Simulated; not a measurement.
# Ge₂ (triplet): PBE-QIDH, RPA-PBE over a scan of the distance Ge1–Ge2, cc-pVDZ

How well do these functionals follow the top wave-function level for Ge₂ (triplet) over a scan of the distance Ge1–Ge2?

Computed with an electronic-structure code, Gaussian basis. Level: cc-pVDZ, all electrons in the functionals, frozen cores in the correlation of double hybrids and RPA.

The runs, in order: PBE-QIDH, RPA-PBE, at 1.887 Å; 2.197 Å; 2.383 Å; 2.567 Å; 2.851 Å; 3.303 Å; 3.837 Å; 4.320 Å; 5.222 Å; 6.366 Å; 8.115 Å.

13 further runs of the same task are left out: 2 for a known fault of the program, 11 that didn't finish.

### 1 The geometry

The geometry derives from a PBE0/def2-TZVP stationary point (not a proven minimum). One bond is set to the value named and the two fragments are kept rigid. No spin-orbit coupling is included. The filled d shell of Ge may be among the frozen orbitals whatever the setting's name suggests; the logs give the count.

2 atoms, charge 0, spin multiplicity 3.

Atoms are counted from 1 here; the program's logs count them from 0.

Bond lengths: Ge1–Ge2 2.383 Å.

No dispersion term is added.

The geometry shown and the zero of energy belong to the point 2.383 Å. The yardstick, FCI, and other wave-function levels (R restricted, U unrestricted, valence and pair active spaces) come from earlier runs.

### 2 PBE-QIDH, 1.887 Å

The input, in.yaml:

```yaml
crystal:
  periodic: [false, false, false]
  atoms:
    - {symbol: Ge, position_ang: [0.000000, 0.000000, 0.000000]}
    - {symbol: Ge, position_ang: [0.000000, 0.000000, 1.887000]}
basis:
  gaussian: {orbitals: cc-pVDZ}
magnetization: {spin_polarized: true, initial_magnetization: 2}
hamiltonian: {xc: {name: PBE-QIDH}}
correlation: {electrons: outside_noble_gas}
```

The run is started by

```sh
$ dft run in.yaml --threads 1 --pin off --events-out ev --progress --plain --max-ram 3968MiB --backend cpu
```

Log:

```text
Functional definition: PBE-QIDH
  name "PBE-QIDH"
  cite "Brémond, Sancho-García, Pérez-Jiménez & Adamo, J. Chem. Phys. 141, 031101 (2014) doi:10.1063/1.4890314"
  cite "Perdew, Burke & Ernzerhof, Phys. Rev. Lett. 77, 3865 (1996) doi:10.1103/PhysRevLett.77.3865"
  parameter a = 3^(-1/3)
  parameter c = 1/3
  exchange = (1 - a)*pbe_x + a*exact_x
  correlation = (1 - c)*pbe_c + c*(mp2_os + mp2_ss)
663 factors; integrals over basis functions are off by at most 1.1e-3 eV
mean field evaluation 1: about -112993.8055 eV, gradient 4.0e0 eV
mean field evaluation 2: about -112993.8132 eV, gradient 4.0e0 eV
mean field evaluation 4: about -112993.9835 eV, gradient 4.4e-1 eV
mean field evaluation 8: about -112993.9855 eV, gradient 4.5e-3 eV
mean field evaluation 16: about -112993.9855 eV, gradient 5.0e-6 eV
mean field evaluation 32: about -112993.9608 eV, gradient 5.9e-1 eV
mean field -112993.98554712 eV, -4152.4523787823 hartree, gradient 1.1e-6 eV, S^2 2.009464; 4 other end points of the search recorded, 0 dependent functions left out
28 core orbitals not correlated: weight in the atoms' cores, before any rotation towards them, 0.996 or more for the frozen orbitals, at most 0.003 for the correlated occupied ones
reference -112993.98555449 eV, -4152.4523790531 hartree; 5, 3 occupied and 21, 23 virtual orbitals, 663 factors
second order -4.05094380 eV of doubles, -0.00000000 eV of singles
Total energy: -112995.33586909 eV, -4152.5020021994 hartree
```

Wall time 3.7 s (1 thread of AMD EPYC 7R13, shared host).

From the report: ⟨S²⟩ of the determinant 2.009 (pure triplet: 2.00).

### 3 PBE-QIDH, 2.197 Å

Edit in.yaml of step 2 so:

```diff
@@ -4,3 +4,3 @@
     - {symbol: Ge, position_ang: [0.000000, 0.000000, 0.000000]}
-    - {symbol: Ge, position_ang: [0.000000, 0.000000, 1.887000]}
+    - {symbol: Ge, position_ang: [0.000000, 0.000000, 2.197000]}
 basis:
```

Launched as before.

Log, cut to the lines that bear on the results:

```text
Functional definition: PBE-QIDH
  name "PBE-QIDH"
  cite "Brémond, Sancho-García, Pérez-Jiménez & Adamo, J. Chem. Phys. 141, 031101 (2014) doi:10.1063/1.4890314"
  cite "Perdew, Burke & Ernzerhof, Phys. Rev. Lett. 77, 3865 (1996) doi:10.1103/PhysRevLett.77.3865"
[...]
658 factors; integrals over basis functions are off by at most 8.5e-4 eV
[...]
mean field -112995.91200808 eV, -4152.5231749169 hartree, gradient 1.5e-6 eV, S^2 2.006947; 7 other end points of the search recorded, 0 dependent functions left out
28 core orbitals not correlated: weight in the atoms' cores, before any rotation towards them, 0.999 or more for the frozen orbitals, at most 0.001 for the correlated occupied ones
reference -112995.91201630 eV, -4152.5231752188 hartree; 5, 3 occupied and 21, 23 virtual orbitals, 658 factors
second order -3.64872216 eV of doubles, -0.00000000 eV of singles
Total energy: -112997.12825702 eV, -4152.5678712409 hartree
```

Run time: 11 s. Hardware: 1 thread of AMD EPYC 7R13, shared host.

From the report: ⟨S²⟩ of the determinant 2.007 (pure triplet: 2.00).

### 4 PBE-QIDH, 2.383 Å

Edit in.yaml of step 3 so:

```diff
@@ -4,3 +4,3 @@
     - {symbol: Ge, position_ang: [0.000000, 0.000000, 0.000000]}
-    - {symbol: Ge, position_ang: [0.000000, 0.000000, 2.197000]}
+    - {symbol: Ge, position_ang: [0.000000, 0.000000, 2.383102]}
 basis:
```

Launched as before.

Log, cut to the lines that bear on the results:

```text
Functional definition: PBE-QIDH
  name "PBE-QIDH"
  cite "Brémond, Sancho-García, Pérez-Jiménez & Adamo, J. Chem. Phys. 141, 031101 (2014) doi:10.1063/1.4890314"
  cite "Perdew, Burke & Ernzerhof, Phys. Rev. Lett. 77, 3865 (1996) doi:10.1103/PhysRevLett.77.3865"
[...]
658 factors; integrals over basis functions are off by at most 6.6e-4 eV
[...]
mean field -112996.10175897 eV, -4152.5301481335 hartree, gradient 2.3e-6 eV, S^2 2.006799; 6 other end points of the search recorded, 0 dependent functions left out
28 core orbitals not correlated: weight in the atoms' cores, before any rotation towards them, 0.999 or more for the frozen orbitals, at most 0.000 for the correlated occupied ones
reference -112996.10176747 eV, -4152.5301484459 hartree; 5, 3 occupied and 21, 23 virtual orbitals, 658 factors
second order -3.83291629 eV of doubles, -0.00000000 eV of singles
Total energy: -112997.37940624 eV, -4152.5771008045 hartree
```

Wall time 4.1 s (1 thread of AMD EPYC 7R13, shared host).

From the report: ⟨S²⟩ of the determinant 2.007 (pure triplet: 2.00).

### 5 PBE-QIDH, 2.567 Å

Edit in.yaml of step 4 so:

```diff
@@ -4,3 +4,3 @@
     - {symbol: Ge, position_ang: [0.000000, 0.000000, 0.000000]}
-    - {symbol: Ge, position_ang: [0.000000, 0.000000, 2.383102]}
+    - {symbol: Ge, position_ang: [0.000000, 0.000000, 2.567000]}
 basis:
```

The command is unchanged.

Log, cut to the lines that bear on the results:

```text
Functional definition: PBE-QIDH
  name "PBE-QIDH"
  cite "Brémond, Sancho-García, Pérez-Jiménez & Adamo, J. Chem. Phys. 141, 031101 (2014) doi:10.1063/1.4890314"
  cite "Perdew, Burke & Ernzerhof, Phys. Rev. Lett. 77, 3865 (1996) doi:10.1103/PhysRevLett.77.3865"
[...]
658 factors; integrals over basis functions are off by at most 9.4e-4 eV
[...]
mean field -112995.85324722 eV, -4152.5210154951 hartree, gradient 7.3e-6 eV, S^2 2.006502; 6 other end points of the search recorded, 0 dependent functions left out
28 core orbitals not correlated: weight in the atoms' cores, before any rotation towards them, 1.000 or more for the frozen orbitals, at most 0.000 for the correlated occupied ones
reference -112995.85325601 eV, -4152.5210158181 hartree; 5, 3 occupied and 21, 23 virtual orbitals, 658 factors
second order -4.04786169 eV of doubles, -0.00000000 eV of singles
Total energy: -112997.20254324 eV, -4152.5706012092 hartree
```

Run time: 4.2 s. Hardware: 1 thread of AMD EPYC 7R13, shared host.

From the report: ⟨S²⟩ of the determinant 2.007 (pure triplet: 2.00).

From 2.383 Å: +0.177 eV.

### 6 PBE-QIDH, 2.851 Å

Edit in.yaml of step 5 so:

```diff
@@ -4,3 +4,3 @@
     - {symbol: Ge, position_ang: [0.000000, 0.000000, 0.000000]}
-    - {symbol: Ge, position_ang: [0.000000, 0.000000, 2.567000]}
+    - {symbol: Ge, position_ang: [0.000000, 0.000000, 2.851000]}
 basis:
```

The command is unchanged.

Log, cut to the lines that bear on the results:

```text
Functional definition: PBE-QIDH
  name "PBE-QIDH"
  cite "Brémond, Sancho-García, Pérez-Jiménez & Adamo, J. Chem. Phys. 141, 031101 (2014) doi:10.1063/1.4890314"
  cite "Perdew, Burke & Ernzerhof, Phys. Rev. Lett. 77, 3865 (1996) doi:10.1103/PhysRevLett.77.3865"
[...]
658 factors; integrals over basis functions are off by at most 1.1e-3 eV
[...]
mean field -112995.17638130 eV, -4152.4961411313 hartree, gradient 1.8e-6 eV, S^2 2.009118; 8 other end points of the search recorded, 0 dependent functions left out
28 core orbitals not correlated: weight in the atoms' cores, before any rotation towards them, 1.000 or more for the frozen orbitals, at most 0.000 for the correlated occupied ones
reference -112995.17639030 eV, -4152.4961414623 hartree; 5, 3 occupied and 21, 23 virtual orbitals, 658 factors
second order -3.78760803 eV of doubles, -0.00000000 eV of singles
Total energy: -112996.43892631 eV, -4152.5425388049 hartree
```

It took 7.5 s on 1 thread of AMD EPYC 7R13, shared host.

From the report: ⟨S²⟩ of the determinant 2.009 (pure triplet: 2.00).

From 2.383 Å: +0.940 eV.

### 7 PBE-QIDH, 3.303 Å

Edit in.yaml of step 6 so:

```diff
@@ -4,3 +4,3 @@
     - {symbol: Ge, position_ang: [0.000000, 0.000000, 0.000000]}
-    - {symbol: Ge, position_ang: [0.000000, 0.000000, 2.851000]}
+    - {symbol: Ge, position_ang: [0.000000, 0.000000, 3.303000]}
 basis:
```

The command is unchanged.

Log, cut to the lines that bear on the results:

```text
Functional definition: PBE-QIDH
  name "PBE-QIDH"
  cite "Brémond, Sancho-García, Pérez-Jiménez & Adamo, J. Chem. Phys. 141, 031101 (2014) doi:10.1063/1.4890314"
  cite "Perdew, Burke & Ernzerhof, Phys. Rev. Lett. 77, 3865 (1996) doi:10.1103/PhysRevLett.77.3865"
[...]
658 factors; integrals over basis functions are off by at most 6.8e-4 eV
[...]
mean field -112994.26568696 eV, -4152.4626737317 hartree, gradient 2.7e-8 eV, S^2 2.292603; 11 other end points of the search recorded, 0 dependent functions left out
28 core orbitals not correlated: weight in the atoms' cores, before any rotation towards them, 1.000 or more for the frozen orbitals, at most 0.000 for the correlated occupied ones
reference -112994.26569630 eV, -4152.4626740749 hartree; 5, 3 occupied and 21, 23 virtual orbitals, 658 factors
second order -3.16694139 eV of doubles, -0.00000000 eV of singles
Total energy: -112995.32134343 eV, -4152.5014683913 hartree
```

Run time: 16 s. Hardware: 1 thread of AMD EPYC 7R13, shared host.

From the report: ⟨S²⟩ of the determinant 2.293 (pure triplet: 2.00).

From 2.383 Å: +2.058 eV.

### 8 PBE-QIDH, 3.837 Å

Edit in.yaml of step 7 so:

```diff
@@ -4,3 +4,3 @@
     - {symbol: Ge, position_ang: [0.000000, 0.000000, 0.000000]}
-    - {symbol: Ge, position_ang: [0.000000, 0.000000, 3.303000]}
+    - {symbol: Ge, position_ang: [0.000000, 0.000000, 3.837000]}
 basis:
```

The command is unchanged.

Log, cut to the lines that bear on the results:

```text
Functional definition: PBE-QIDH
  name "PBE-QIDH"
  cite "Brémond, Sancho-García, Pérez-Jiménez & Adamo, J. Chem. Phys. 141, 031101 (2014) doi:10.1063/1.4890314"
  cite "Perdew, Burke & Ernzerhof, Phys. Rev. Lett. 77, 3865 (1996) doi:10.1103/PhysRevLett.77.3865"
[...]
658 factors; integrals over basis functions are off by at most 4.6e-4 eV
[...]
mean field -112993.85099407 eV, -4152.4474340491 hartree, gradient 1.6e-6 eV, S^2 3.006429; 32 other end points of the search recorded, 0 dependent functions left out
28 core orbitals not correlated: weight in the atoms' cores, before any rotation towards them, 1.000 or more for the frozen orbitals, at most 0.000 for the correlated occupied ones
reference -112993.85100368 eV, -4152.4474344022 hartree; 5, 3 occupied and 21, 23 virtual orbitals, 658 factors
second order -2.57470692 eV of doubles, -0.00000000 eV of singles
Total energy: -112994.70923932 eV, -4152.4789739803 hartree
```

Wall time 54 s (1 thread of AMD EPYC 7R13, shared host).

From the report: ⟨S²⟩ of the determinant 3.006 (pure triplet: 2.00). The determinant is far from a pure spin state, so its energy mixes those of several spin states (harmless only where they are near-degenerate, as at dissociation).

From 2.383 Å: +2.670 eV.

### 9 PBE-QIDH, 4.320 Å

Edit in.yaml of step 8 so:

```diff
@@ -4,3 +4,3 @@
     - {symbol: Ge, position_ang: [0.000000, 0.000000, 0.000000]}
-    - {symbol: Ge, position_ang: [0.000000, 0.000000, 3.837000]}
+    - {symbol: Ge, position_ang: [0.000000, 0.000000, 4.320000]}
 basis:
```

The command is unchanged.

Log, cut to the lines that bear on the results:

```text
Functional definition: PBE-QIDH
  name "PBE-QIDH"
  cite "Brémond, Sancho-García, Pérez-Jiménez & Adamo, J. Chem. Phys. 141, 031101 (2014) doi:10.1063/1.4890314"
  cite "Perdew, Burke & Ernzerhof, Phys. Rev. Lett. 77, 3865 (1996) doi:10.1103/PhysRevLett.77.3865"
[...]
658 factors; integrals over basis functions are off by at most 1.5e-4 eV
[...]
mean field -112993.69826991 eV, -4152.4418215396 hartree, gradient 1.2e-8 eV, S^2 3.017311; 31 other end points of the search recorded, 0 dependent functions left out
28 core orbitals not correlated: weight in the atoms' cores, before any rotation towards them, 1.000 or more for the frozen orbitals, at most 0.000 for the correlated occupied ones
reference -112993.69827984 eV, -4152.4418219045 hartree; 5, 3 occupied and 21, 23 virtual orbitals, 658 factors
second order -2.49091307 eV of doubles, -0.00000000 eV of singles
Total energy: -112994.52858419 eV, -4152.4723350268 hartree
```

Run time: 82 s. Hardware: 1 thread of AMD EPYC 7R13, shared host.

From the report: ⟨S²⟩ of the determinant 3.017 (pure triplet: 2.00). The determinant is far from a pure spin state, so its energy mixes those of several spin states (harmless only where they are near-degenerate, as at dissociation).

From 2.383 Å: +2.851 eV.

### 10 PBE-QIDH, 5.222 Å

Edit in.yaml of step 9 so:

```diff
@@ -4,3 +4,3 @@
     - {symbol: Ge, position_ang: [0.000000, 0.000000, 0.000000]}
-    - {symbol: Ge, position_ang: [0.000000, 0.000000, 4.320000]}
+    - {symbol: Ge, position_ang: [0.000000, 0.000000, 5.222000]}
 basis:
```

Same command.

Log, cut to the lines that bear on the results:

```text
Functional definition: PBE-QIDH
  name "PBE-QIDH"
  cite "Brémond, Sancho-García, Pérez-Jiménez & Adamo, J. Chem. Phys. 141, 031101 (2014) doi:10.1063/1.4890314"
  cite "Perdew, Burke & Ernzerhof, Phys. Rev. Lett. 77, 3865 (1996) doi:10.1103/PhysRevLett.77.3865"
[...]
658 factors; integrals over basis functions are off by at most 2.4e-4 eV
[...]
mean field -112993.60631107 eV, -4152.4384421146 hartree, gradient 4.3e-9 eV, S^2 3.020910; 25 other end points of the search recorded, 0 dependent functions left out
28 core orbitals not correlated: weight in the atoms' cores, before any rotation towards them, 1.000 or more for the frozen orbitals, at most 0.000 for the correlated occupied ones
reference -112993.60632187 eV, -4152.4384425116 hartree; 5, 3 occupied and 21, 23 virtual orbitals, 658 factors
second order -2.44558324 eV of doubles, -0.00000000 eV of singles
Total energy: -112994.42151628 eV, -4152.4684003537 hartree
```

Run time: 87 s. Hardware: 1 thread of AMD EPYC 7R13, shared host; peak memory 0.27 GiB.

From the report: ⟨S²⟩ of the determinant 3.021 (pure triplet: 2.00). The determinant is far from a pure spin state, so its energy mixes those of several spin states (harmless only where they are near-degenerate, as at dissociation).

From 2.383 Å: +2.958 eV.

### 11 PBE-QIDH, 6.366 Å

Edit in.yaml of step 10 so:

```diff
@@ -4,3 +4,3 @@
     - {symbol: Ge, position_ang: [0.000000, 0.000000, 0.000000]}
-    - {symbol: Ge, position_ang: [0.000000, 0.000000, 5.222000]}
+    - {symbol: Ge, position_ang: [0.000000, 0.000000, 6.366000]}
 basis:
```

The command is unchanged.

Log, cut to the lines that bear on the results:

```text
Functional definition: PBE-QIDH
  name "PBE-QIDH"
  cite "Brémond, Sancho-García, Pérez-Jiménez & Adamo, J. Chem. Phys. 141, 031101 (2014) doi:10.1063/1.4890314"
  cite "Perdew, Burke & Ernzerhof, Phys. Rev. Lett. 77, 3865 (1996) doi:10.1103/PhysRevLett.77.3865"
[...]
658 factors; integrals over basis functions are off by at most 1.4e-4 eV
[...]
mean field -112993.58502789 eV, -4152.4376599723 hartree, gradient 7.3e-11 eV, S^2 3.021242; 20 other end points of the search recorded, 0 dependent functions left out
28 core orbitals not correlated: weight in the atoms' cores, before any rotation towards them, 1.000 or more for the frozen orbitals, at most 0.000 for the correlated occupied ones
reference -112993.58503970 eV, -4152.4376604061 hartree; 5, 3 occupied and 21, 23 virtual orbitals, 658 factors
second order -2.43656457 eV of doubles, -0.00000000 eV of singles
Total energy: -112994.39722789 eV, -4152.4675077715 hartree
```

It took 2 min on 1 thread of AMD EPYC 7R13, shared host; peak memory 0.27 GiB.

From the report: ⟨S²⟩ of the determinant 3.021 (pure triplet: 2.00). The determinant is far from a pure spin state, so its energy mixes those of several spin states (harmless only where they are near-degenerate, as at dissociation).

From 2.383 Å: +2.982 eV.

### 12 PBE-QIDH, 8.115 Å

Edit in.yaml of step 11 so:

```diff
@@ -4,3 +4,3 @@
     - {symbol: Ge, position_ang: [0.000000, 0.000000, 0.000000]}
-    - {symbol: Ge, position_ang: [0.000000, 0.000000, 6.366000]}
+    - {symbol: Ge, position_ang: [0.000000, 0.000000, 8.115000]}
 basis:
```

The command is unchanged.

Log, cut to the lines that bear on the results:

```text
Functional definition: PBE-QIDH
  name "PBE-QIDH"
  cite "Brémond, Sancho-García, Pérez-Jiménez & Adamo, J. Chem. Phys. 141, 031101 (2014) doi:10.1063/1.4890314"
  cite "Perdew, Burke & Ernzerhof, Phys. Rev. Lett. 77, 3865 (1996) doi:10.1103/PhysRevLett.77.3865"
[...]
658 factors; integrals over basis functions are off by at most 1.6e-5 eV
[...]
mean field -112993.58021919 eV, -4152.4374832556 hartree, gradient 1.0e-10 eV, S^2 3.021259; 16 other end points of the search recorded, 0 dependent functions left out
28 core orbitals not correlated: weight in the atoms' cores, before any rotation towards them, 1.000 or more for the frozen orbitals, at most 0.000 for the correlated occupied ones
reference -112993.58023241 eV, -4152.4374837415 hartree; 5, 3 occupied and 21, 23 virtual orbitals, 658 factors
second order -2.43508901 eV of doubles, -0.00000000 eV of singles
Total energy: -112994.39192874 eV, -4152.4673130316 hartree
```

It took 82 s on 1 thread of AMD EPYC 7R13, shared host; peak memory 0.26 GiB.

From the report: ⟨S²⟩ of the determinant 3.021 (pure triplet: 2.00). The determinant is far from a pure spin state, so its energy mixes those of several spin states (harmless only where they are near-degenerate, as at dissociation).

From 2.383 Å: +2.987 eV.

### 13 RPA-PBE, 1.887 Å

The input, in.yaml:

```yaml
crystal:
  periodic: [false, false, false]
  atoms:
    - {symbol: Ge, position_ang: [0.000000, 0.000000, 0.000000]}
    - {symbol: Ge, position_ang: [0.000000, 0.000000, 1.887000]}
basis:
  gaussian: {orbitals: cc-pVDZ}
magnetization: {spin_polarized: true, initial_magnetization: 2}
hamiltonian: {xc: {name: PBE}}
correlation: {method: rpa, electrons: outside_noble_gas}
```

Same command.

Log, cut to the lines that bear on the results:

```text
Functional definition: PBE
  name "PBE"
  cite "Perdew, Burke & Ernzerhof, Phys. Rev. Lett. 77, 3865 (1996) doi:10.1103/PhysRevLett.77.3865"
  parent pbe
[...]
663 factors; integrals over basis functions are off by at most 1.1e-3 eV
[...]
mean field -113013.89277869 eV, -4153.1839560490 hartree, gradient 7.1e-6 eV, S^2 2.001826; 7 other end points of the search recorded, 0 dependent functions left out
28 core orbitals not correlated: weight in the atoms' cores, before any rotation towards them, 0.993 or more for the frozen orbitals, at most 0.005 for the correlated occupied ones
reference -112941.21216957 eV, -4150.5129929284 hartree; 5, 3 occupied and 21, 23 virtual orbitals, 663 factors
Total energy: -112947.66497289 eV, -4150.7501290768 hartree
```

Wall time 4.2 s (1 thread of AMD EPYC 7R13, shared host).

From the report: ⟨S²⟩ of the determinant 2.002 (pure triplet: 2.00).

### 14 RPA-PBE, 2.197 Å

Edit in.yaml of step 13 so:

```diff
@@ -4,3 +4,3 @@
     - {symbol: Ge, position_ang: [0.000000, 0.000000, 0.000000]}
-    - {symbol: Ge, position_ang: [0.000000, 0.000000, 1.887000]}
+    - {symbol: Ge, position_ang: [0.000000, 0.000000, 2.197000]}
 basis:
```

The command is unchanged.

Log, cut to the lines that bear on the results:

```text
Functional definition: PBE
  name "PBE"
  cite "Perdew, Burke & Ernzerhof, Phys. Rev. Lett. 77, 3865 (1996) doi:10.1103/PhysRevLett.77.3865"
  parent pbe
[...]
658 factors; integrals over basis functions are off by at most 8.5e-4 eV
[...]
mean field -113015.78768299 eV, -4153.2535924977 hartree, gradient 6.6e-7 eV, S^2 2.002007; 11 other end points of the search recorded, 0 dependent functions left out
28 core orbitals not correlated: weight in the atoms' cores, before any rotation towards them, 0.997 or more for the frozen orbitals, at most 0.002 for the correlated occupied ones
reference -112943.03921855 eV, -4150.5801357402 hartree; 5, 3 occupied and 21, 23 virtual orbitals, 658 factors
Total energy: -112949.87716549 eV, -4150.8314256552 hartree
```

Run time: 7 s. Hardware: 1 thread of AMD EPYC 7R13, shared host.

From the report: ⟨S²⟩ of the determinant 2.002 (pure triplet: 2.00).

### 15 RPA-PBE, 2.383 Å

Edit in.yaml of step 14 so:

```diff
@@ -4,3 +4,3 @@
     - {symbol: Ge, position_ang: [0.000000, 0.000000, 0.000000]}
-    - {symbol: Ge, position_ang: [0.000000, 0.000000, 2.197000]}
+    - {symbol: Ge, position_ang: [0.000000, 0.000000, 2.383102]}
 basis:
```

Launched as before.

Log, cut to the lines that bear on the results:

```text
Functional definition: PBE
  name "PBE"
  cite "Perdew, Burke & Ernzerhof, Phys. Rev. Lett. 77, 3865 (1996) doi:10.1103/PhysRevLett.77.3865"
  parent pbe
[...]
658 factors; integrals over basis functions are off by at most 6.6e-4 eV
[...]
mean field -113016.00449354 eV, -4153.2615601383 hartree, gradient 5.3e-7 eV, S^2 2.002712; 8 other end points of the search recorded, 0 dependent functions left out
28 core orbitals not correlated: weight in the atoms' cores, before any rotation towards them, 0.999 or more for the frozen orbitals, at most 0.000 for the correlated occupied ones
reference -112943.52432408 eV, -4150.5979630396 hartree; 5, 3 occupied and 21, 23 virtual orbitals, 658 factors
Total energy: -112950.17640994 eV, -4150.8424226858 hartree
```

Wall time 6.5 s (1 thread of AMD EPYC 7R13, shared host).

From the report: ⟨S²⟩ of the determinant 2.003 (pure triplet: 2.00).

[end of part 1 of 2]
